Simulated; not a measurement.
# KCo2As2 (I4/mmm): notebook

The runs below take KCo2As2 through band structure, with PBE, LDA.

Everything below comes from runs of the program. Logs are shortened: lines on timing, memory, paths and dates and some standing lists are left out, and cuts for length are marked.

## Step 1: The structure

The structure is tetragonal, space group I4/mmm (No. 139). The conventional cell has a = 3.740 Å, b = 3.740 Å, c = 13.640 Å, α = 90.00°, β = 90.00°, γ = 90.00°. Around As (site symmetry 4mm) lie 4 Co at 2.29 Å. Co (site symmetry -4m2) has 4 As at 2.29 Å as nearest neighbours. Around K (site symmetry 4/mmm) lie 8 As at 3.37 Å and 4 K at 3.74 Å.

The cell is a database's computed one.

## Step 2: Band structure, PBE, non-collinear spin, ferromagnetic start, spin-orbit coupling

Contents of input.yaml:

```yaml
crystal:
  lattice:
    - [-1.8699690938, 1.8699690938, 6.8199068568]
    - [1.8699690938, -1.8699690938, 6.8199068568]
    - [1.8699690938, 1.8699690938, -6.8199068568]
  atoms:
    - { symbol: As, position: [0.65345014, 0.65345014, 0.0] }
    - { symbol: As, position: [0.34654986, 0.34654986, 0.0] }
    - { symbol: Co, position: [0.25, 0.75, 0.5], spin: 2.0, spin_axis: [1.414, 1.414, 0.0] }
    - { symbol: Co, position: [0.75, 0.25, 0.5], spin: 2.0, spin_axis: [1.414, 1.414, 0.0] }
    - { symbol: K, position: [0.0, 0.0, 0.0] }
hamiltonian:
  xc: pbe
  pseudopotentials: { kind: paw_fr }
magnetization:
  noncollinear: true
  spin_orbit: true
kpoints:
  mp_grid: { grid: [7, 7, 7] }
  band_path:
    path:
      - [[0.0, 0.0, 0.0], [0.0, 0.0, 0.5], [-0.0375908352, 0.0375908352, 0.5], [-0.2687954176, 0.2687954176, 0.2687954176], [0.0, 0.0, 0.0], [0.5, 0.5, -0.5], [0.2687954176, 0.7312045824, -0.2687954176], [0.0, 0.5, 0.0], [0.25, 0.25, 0.25], [0.5, 0.5, -0.0375908352], [0.5, 0.5, -0.5]]
      - [[0.0, 0.0, 0.5], [0.25, 0.25, 0.25]]
    npoints: 14
scf:
  occupations: { method: fermi_dirac, width: 0.05 }
  n_extra_bands: 12
output:
  forces: true
  stress: true
  eigenvalues: true
  fatbands: true
  write_density: true
  write_potential: true
  elf: true
  volumetric_format: npy
```

Potentials or basis: built-in PAW.

Command:

```sh
> dft run input.yaml --threads 2 --pin off --max-ram 5632MiB --backend cpu --events-out ev --progress --plain --runs-dir out
```

Standard output:

```text
Warning: output.stress: scf.convergence.dr2_threshold = 1e-7 eV (the SCF's general default) is looser than the 5e-10 eV advised for a printed stress (1e-10 eV for each atom of the cell: 5). What an SCF threshold leaves in a stress goes as its square root, and in the free energy as the threshold itself, and one threshold admits the most on a small cell: of the crystals measured, under no hybrid functional and no lock of the moments, on runs that ended without the residual-converged pass, on stresses that held no estimate of that error, the worst erred by over 100 MPa in a component at 1e-7 eV an atom and by under 5 at 1e-10. Set scf.convergence.dr2_threshold to 5e-10 eV or tighter. The threshold is an SCF's pass mark: one that does not reach it within its budget of iterations ends unconverged, or closes short of it on a stop that the run arms, and scf.convergence.dr2_threshold's page says what that costs each kind of run
Warning: RAYON_NUM_THREADS=2 ignored (pool sized by the plan → 2); use --threads N
basis.fft_grid_basis auto: the FFT boxes are laid along the combinations [[1, -1, 0], [0, 1, 0], [1, 0, 1]] of the cell's own vectors, 5.289, 7.315 and 3.740 Å long. The dense box has 36×50×25 points. Along the cell's own vectors, as sized, it would have 50×50×50, 2.78 times as many. Of the 4 symmetry operations that the crystal satisfies within crystal.symmetry.tolerance (time reversal apart; of a slab, those that keep its plane) the dense box along the cell's own vectors carries 4, and the one as laid loses 2 of those. basis.fft_grid_basis: typed keeps the cell's own vectors: state it where this run's energies or levels are differenced outside the engine with another run's, or held beside a run that keeps those vectors. Those combinations have planes normal to reciprocal vector 3, as the cell's own vectors have. Each planar average written beside output.write_density, output.write_potential has a row for each plane of the box: 25. The volumetric files lie along those combinations, not along the cell's own vectors: a cube or XSF file states them, and fields.json those of NumPy files.
scf.n_extra_bands = 12 over 73 filled bands (N_el = 73.0): the run solves 85 bands
Engine: dft, x86_64-unknown-linux-gnu
Pseudopotentials: kind: paw_fr
Pseudopotential: As, paw_fr, valence charge 15, recommended cutoff 420 eV (normal), As.paw#standard-fr
Pseudopotential: Co, paw_fr, valence charge 17, recommended cutoff 420 eV (normal), Co.paw#standard-fr
Pseudopotential: K, paw_fr, valence charge 9, recommended cutoff 420 eV (normal), K.paw#standard-fr
Functional definition: PBE
  parameter kappa = 0.804
  parameter beta = 0.06672455060314922
  exchange = pbe_x(kappa = kappa, mu = beta*pi^2/3)
  correlation = pbe_c(beta = beta)
Crystal: 5 atoms, lattice volume = 95.391 Å³
Basis set: ecut = 420 eV, 1875 PW (Γ), FFT grids on a1−a2, a2, a1+a3, exchange–correlation on 72×100×50 points (8 copies of the dense FFT grid, shifted against one another)
Bands: 85, of which v1, the nominal top of the filled ones, is band 73 counted from 1 (72 counted from 0)
Symmetry: 4 space group operations + 4 with time reversal
Magnetic group: BNS 69.524 (UNI 622), of the structure as read, at distance tolerance 4.6e-5 Å
k-points: 64 of 343 (time reversal used)
Projection manifold: j_resolved (fully-relativistic pseudo-atomic orbitals)
Non-local potential: As, projectors of the file, l = 0: 2, l = 1: 4, l = 2: 6, l = 3: 2
Non-local potential: Co, projectors of the file, l = 0: 3, l = 1: 4, l = 2: 6, l = 3: 2
Non-local potential: K, projectors of the file, l = 0: 3, l = 1: 4, l = 2: 4
PAW form: soft (Blöchl's): semilocal exchange-correlation on the pseudo side does not see the compensation charge
PAW one-centre angular grid: As, 590 points (default); XC on 64 Gauss nodes
PAW one-centre angular grid: Co, 590 points (default); XC on 64 Gauss nodes
PAW one-centre angular grid: K, 110 points (default); XC on 64 Gauss nodes
Initial density: superposition of atomic densities (chi_scale 0.1, normalization cell, long waves kept (reshape's long-wave potential 0.07 eV rms))
Starting moments: Σ|m| = 4 μB on 2 of 5 sites
Initial wavefunctions: pseudopotential atomic-orbital guess
Functional: x = pbe(κ = 0.804, μ = 0.2195149727645171), c = pbe(β = 0.06672455060314922)
[... 25 lines left out ...]
SCF 1 converged in 20 iterations: F = -21505.127453 eV  dr2 = 9.89e-10
NSCF: frozen V_eff on 156 k-points
SCF converged after 20 iterations
Magnetization: |M| = 0.0000 μB,  M = (+0.0000, +0.0000, +0.0000) μB
Absolute magnetization: 0.0000 μB (∫|m|, with the PAW one-centre terms)
  site 0: m = (-0.0000, -0.0000, -0.0000) μB, |m| = 0.0000 μB  (R = 0.94 Å)
  site 1: m = (-0.0000, -0.0000, +0.0000) μB, |m| = 0.0000 μB  (R = 0.94 Å)
  site 2: m = (+0.0000, +0.0000, -0.0000) μB, |m| = 0.0000 μB  (R = 0.94 Å)
  site 3: m = (+0.0000, +0.0000, +0.0000) μB, |m| = 0.0000 μB  (R = 0.94 Å)
  site 4: m = (-0.0000, -0.0000, -0.0000) μB, |m| = 0.0000 μB  (R = 1.39 Å)
Free energy (F): -21505.127453 eV
Harris-Foulkes:  -21505.127453 eV  (|F-HF|=8.48e-10)
Internal energy: -21505.112606 eV  (E = F + TS)
E sigma→0 (E₀):  -21505.120029 eV
Entropy (-TS):   -0.014847 eV (-2.969 meV/atom)
Fermi energy:    10.983611 eV
--- Per-component energies (eV) ---
  E_band       = -1255.141339
  E_kinetic    = 1376.210218
  E_local      = -15135.570263  (includes V_loc(G=0)·N_el)
  E_nonlocal   = -412.882093
  E_hartree    = 7103.518199
  E_xc         = -613.797059
  E_vxc        = -736.823602  (∫ρ·V_xc dr)
  E_paw        = -7489.456182  (= ΣΔE_a)
  E_vpaw       = -553.115421  (= ΣTr[D̂ρ^β])
  E_aug_tail   = 0.000205  (compensation charges beyond the density's cutoff)
  E_ewald      = -6333.135630
  E_smearing   = -0.014847  (= −TS)
  E_closure    = 0.000000  (closes the sum)
  Σ components = -21505.127453   (vs F -21505.127453, Δ=0.00e0)
--- Forces (eV/Å), atoms counted from 1 ---
  atom   1  As    -0.00000000     0.00000000    -0.39616466
  atom   2  As    -0.00000000     0.00000000     0.39616466
  atom   3  Co     0.00000000    -0.00000000     0.00000000
  atom   4  Co     0.00000000     0.00000000     0.00000000
  atom   5  K      0.00000000    -0.00000000     0.00000000
  max |Σ_I F_I| component: 3.69e-18 eV/Å
--- Stress (GPa, compression-positive) ---
        3.143501      -0.000000       0.000000
       -0.000000       3.143501       0.000000
        0.000000       0.000000       2.670431
  P = ⅓ Tr σ = 2.9858 GPa (29.858 kbar)
--- Band table (eV; the first three rows and the last of 64) ---
  k-point 0: bands = ["-84.0956", "-84.0955", "-84.0782", "-84.0782", "-48.6768", "-48.6768", "-48.6250", "-48.6250", "-46.9148", "-46.9148", "-46.8246", "-46.8246", "-46.7457", "-46.7457", "-46.7337", "-46.7337", "-25.0866", "-25.0866", "-25.0861", "-25.0861", "-25.0725", "-25.0725", "-25.0722", "-25.0722", "-24.3637", "-24.3637", "-24.3628", "-24.3628", "-24.3544", "-24.3544", "-24.3532", "-24.3532", "-24.3419", "-24.3419", "-24.3417", "-24.3417", "-20.0875", "-20.0875", "-3.7569", "-3.7569", "-3.4993", "-3.4993", "-3.4075", "-3.4075", "-1.8710", "-1.8710", "-0.1500", "-0.1499", "5.6251", "5.6251", "6.5517", "6.5518", "7.1980", "7.1980", "7.2382", "7.2382", "7.8063", "7.8063", "8.3084", "8.3084", "8.4314", "8.4314", "9.5848", "9.5848", "9.6237", "9.6237", "10.1249", "10.1249", "10.5571", "10.5571", "10.6312", "10.6312", "10.7897", "10.7897", "12.7535", "12.7535", "13.5906", "13.5906", "13.7048", "13.7048", "14.1814", "14.1814", "14.2812", "14.2812", "15.7396"]
  k-point 1: bands = ["-84.0939", "-84.0939", "-84.0797", "-84.0797", "-48.6720", "-48.6720", "-48.6300", "-48.6300", "-46.9067", "-46.9067", "-46.8337", "-46.8337", "-46.7445", "-46.7445", "-46.7346", "-46.7346", "-25.0864", "-25.0864", "-25.0860", "-25.0860", "-25.0728", "-25.0728", "-25.0721", "-25.0721", "-24.3633", "-24.3633", "-24.3625", "-24.3625", "-24.3546", "-24.3546", "-24.3536", "-24.3536", "-24.3420", "-24.3420", "-24.3414", "-24.3414", "-20.0776", "-20.0776", "-3.7652", "-3.7652", "-3.5229", "-3.5229", "-3.4766", "-3.4766", "-1.5394", "-1.5394", "-0.1221", "-0.1221", "5.9526", "5.9526", "6.7201", "6.7201", "6.8247", "6.8247", "7.3266", "7.3266", "7.6019", "7.6019", "8.0077", "8.0077", "8.2520", "8.2520", "9.5355", "9.5355", "9.6579", "9.6579", "9.9110", "9.9110", "9.9867", "9.9867", "10.0569", "10.0569", "11.1651", "11.1651", "12.3169", "12.3169", "12.4917", "12.4917", "12.6855", "12.6855", "15.5352", "15.5352", "15.6337", "15.6337", "16.2655"]
  k-point 2: bands = ["-84.0902", "-84.0902", "-84.0834", "-84.0833", "-48.6616", "-48.6616", "-48.6415", "-48.6415", "-46.8900", "-46.8900", "-46.8556", "-46.8556", "-46.7402", "-46.7402", "-46.7349", "-46.7348", "-25.0859", "-25.0859", "-25.0858", "-25.0858", "-25.0730", "-25.0730", "-25.0722", "-25.0722", "-24.3622", "-24.3622", "-24.3618", "-24.3618", "-24.3550", "-24.3550", "-24.3546", "-24.3546", "-24.3418", "-24.3418", "-24.3411", "-24.3411", "-20.0558", "-20.0558", "-3.8333", "-3.8333", "-3.6055", "-3.6055", "-3.4948", "-3.4948", "-0.7683", "-0.7682", "-0.0249", "-0.0249", "5.8436", "5.8436", "6.2765", "6.2765", "7.0378", "7.0378", "7.2368", "7.2368", "7.5638", "7.5638", "8.0574", "8.0574", "8.3622", "8.3622", "9.0997", "9.0997", "9.2503", "9.2503", "9.4090", "9.4090", "9.6177", "9.6177", "9.8328", "9.8328", "11.0810", "11.0810", "11.2273", "11.2273", "11.9027", "11.9027", "11.9482", "11.9482", "15.3624", "15.3624", "15.9948", "15.9948", "16.2504"]
  k-point 63: bands = ["-84.0947", "-84.0947", "-84.0790", "-84.0790", "-48.6742", "-48.6742", "-48.6276", "-48.6276", "-46.9104", "-46.9104", "-46.8293", "-46.8293", "-46.7452", "-46.7452", "-46.7344", "-46.7344", "-25.0865", "-25.0865", "-25.0861", "-25.0861", "-25.0726", "-25.0726", "-25.0722", "-25.0722", "-24.3635", "-24.3635", "-24.3626", "-24.3626", "-24.3545", "-24.3545", "-24.3534", "-24.3534", "-24.3420", "-24.3420", "-24.3415", "-24.3415", "-20.0825", "-20.0825", "-3.7829", "-3.7829", "-3.5440", "-3.5440", "-3.4309", "-3.4309", "-1.5033", "-1.5033", "-0.3509", "-0.3509", "6.1585", "6.1585", "6.3660", "6.3660", "7.0843", "7.0843", "7.2254", "7.2254", "7.9278", "7.9278", "7.9728", "7.9728", "8.2907", "8.2907", "9.5130", "9.5130", "10.0037", "10.0037", "10.0754", "10.0754", "10.2221", "10.2221", "10.3077", "10.3077", "10.9624", "10.9624", "11.2651", "11.2651", "12.8687", "12.8687", "13.5743", "13.5743", "14.6658", "14.6658", "15.4958", "15.4958", "16.1023"]
```

Run time: 3.1 min. Hardware: 2 threads of Intel Xeon 6975P-C (Granite Rapids), shared host; peak memory 1.8 GiB.

What came out:

* Free energy: -21505.1275 eV
* Pressure: 3.0 GPa
* Largest force: 0.396 eV/Å
* Band gap on the k mesh: none (metal or under the smearing width)
* Net moment: 0.00 μB per cell
* Absolute moment: 0.00 μB per cell

Forces on the atoms (eV/Å):
```
As   0.000  0.000 -0.396
As   0.000  0.000  0.396
Co   0.000  0.000  0.000
Co   0.000  0.000  0.000
K    0.000  0.000  0.000
```

Levels at the corners of the path, in eV from the Fermi level:
```csv
point,band 70,band 71,band 72,band 73,band 74,band 75,band 76,band 77,band 78,band 79
Γ,-0.43,-0.35,-0.35,-0.19,-0.19,1.77,1.77,2.61,2.61,2.72
X,-1.23,-1.16,-1.16,-1.08,-1.08,-1.08,-1.08,0.22,0.22,0.24
Y,-1.29,-1.10,-1.10,-1.07,-1.07,-0.99,-0.99,0.24,0.24,0.26
S,-1.50,-1.32,-1.32,0.46,0.46,1.09,1.09,1.59,1.59,2.13
Γ,-0.43,-0.35,-0.35,-0.19,-0.19,1.77,1.77,2.61,2.61,2.72
Z,-0.42,-0.39,-0.39,-0.31,-0.31,-0.19,-0.19,2.52,2.52,2.63
S1,-1.50,-1.32,-1.32,0.46,0.46,1.09,1.09,1.59,1.59,2.13
N,-1.48,-1.38,-1.38,0.70,0.70,0.70,0.70,1.72,1.72,1.98
P,-1.20,-1.19,-1.19,-1.08,-1.08,-1.08,-1.08,0.23,0.23,0.23
Y1,-1.29,-1.10,-1.10,-1.07,-1.07,-0.99,-0.99,0.24,0.24,0.26
Z,-0.42,-0.39,-0.39,-0.31,-0.31,-0.19,-0.19,2.52,2.52,2.63
X,-1.23,-1.16,-1.16,-1.08,-1.08,-1.08,-1.08,0.22,0.22,0.24
P,-1.20,-1.19,-1.19,-1.08,-1.08,-1.08,-1.08,0.23,0.23,0.23
```

Moments on the atoms (μB; x, y, z):
```
As  0.00 0.00 0.00
As  0.00 0.00 0.00
Co  0.00 0.00 0.00
Co  0.00 0.00 0.00
K   0.00 0.00 0.00
```

Caveat: the starting moments weren't kept; the thresholds are loose for stress.

(Part 1 of 2 ends here.)
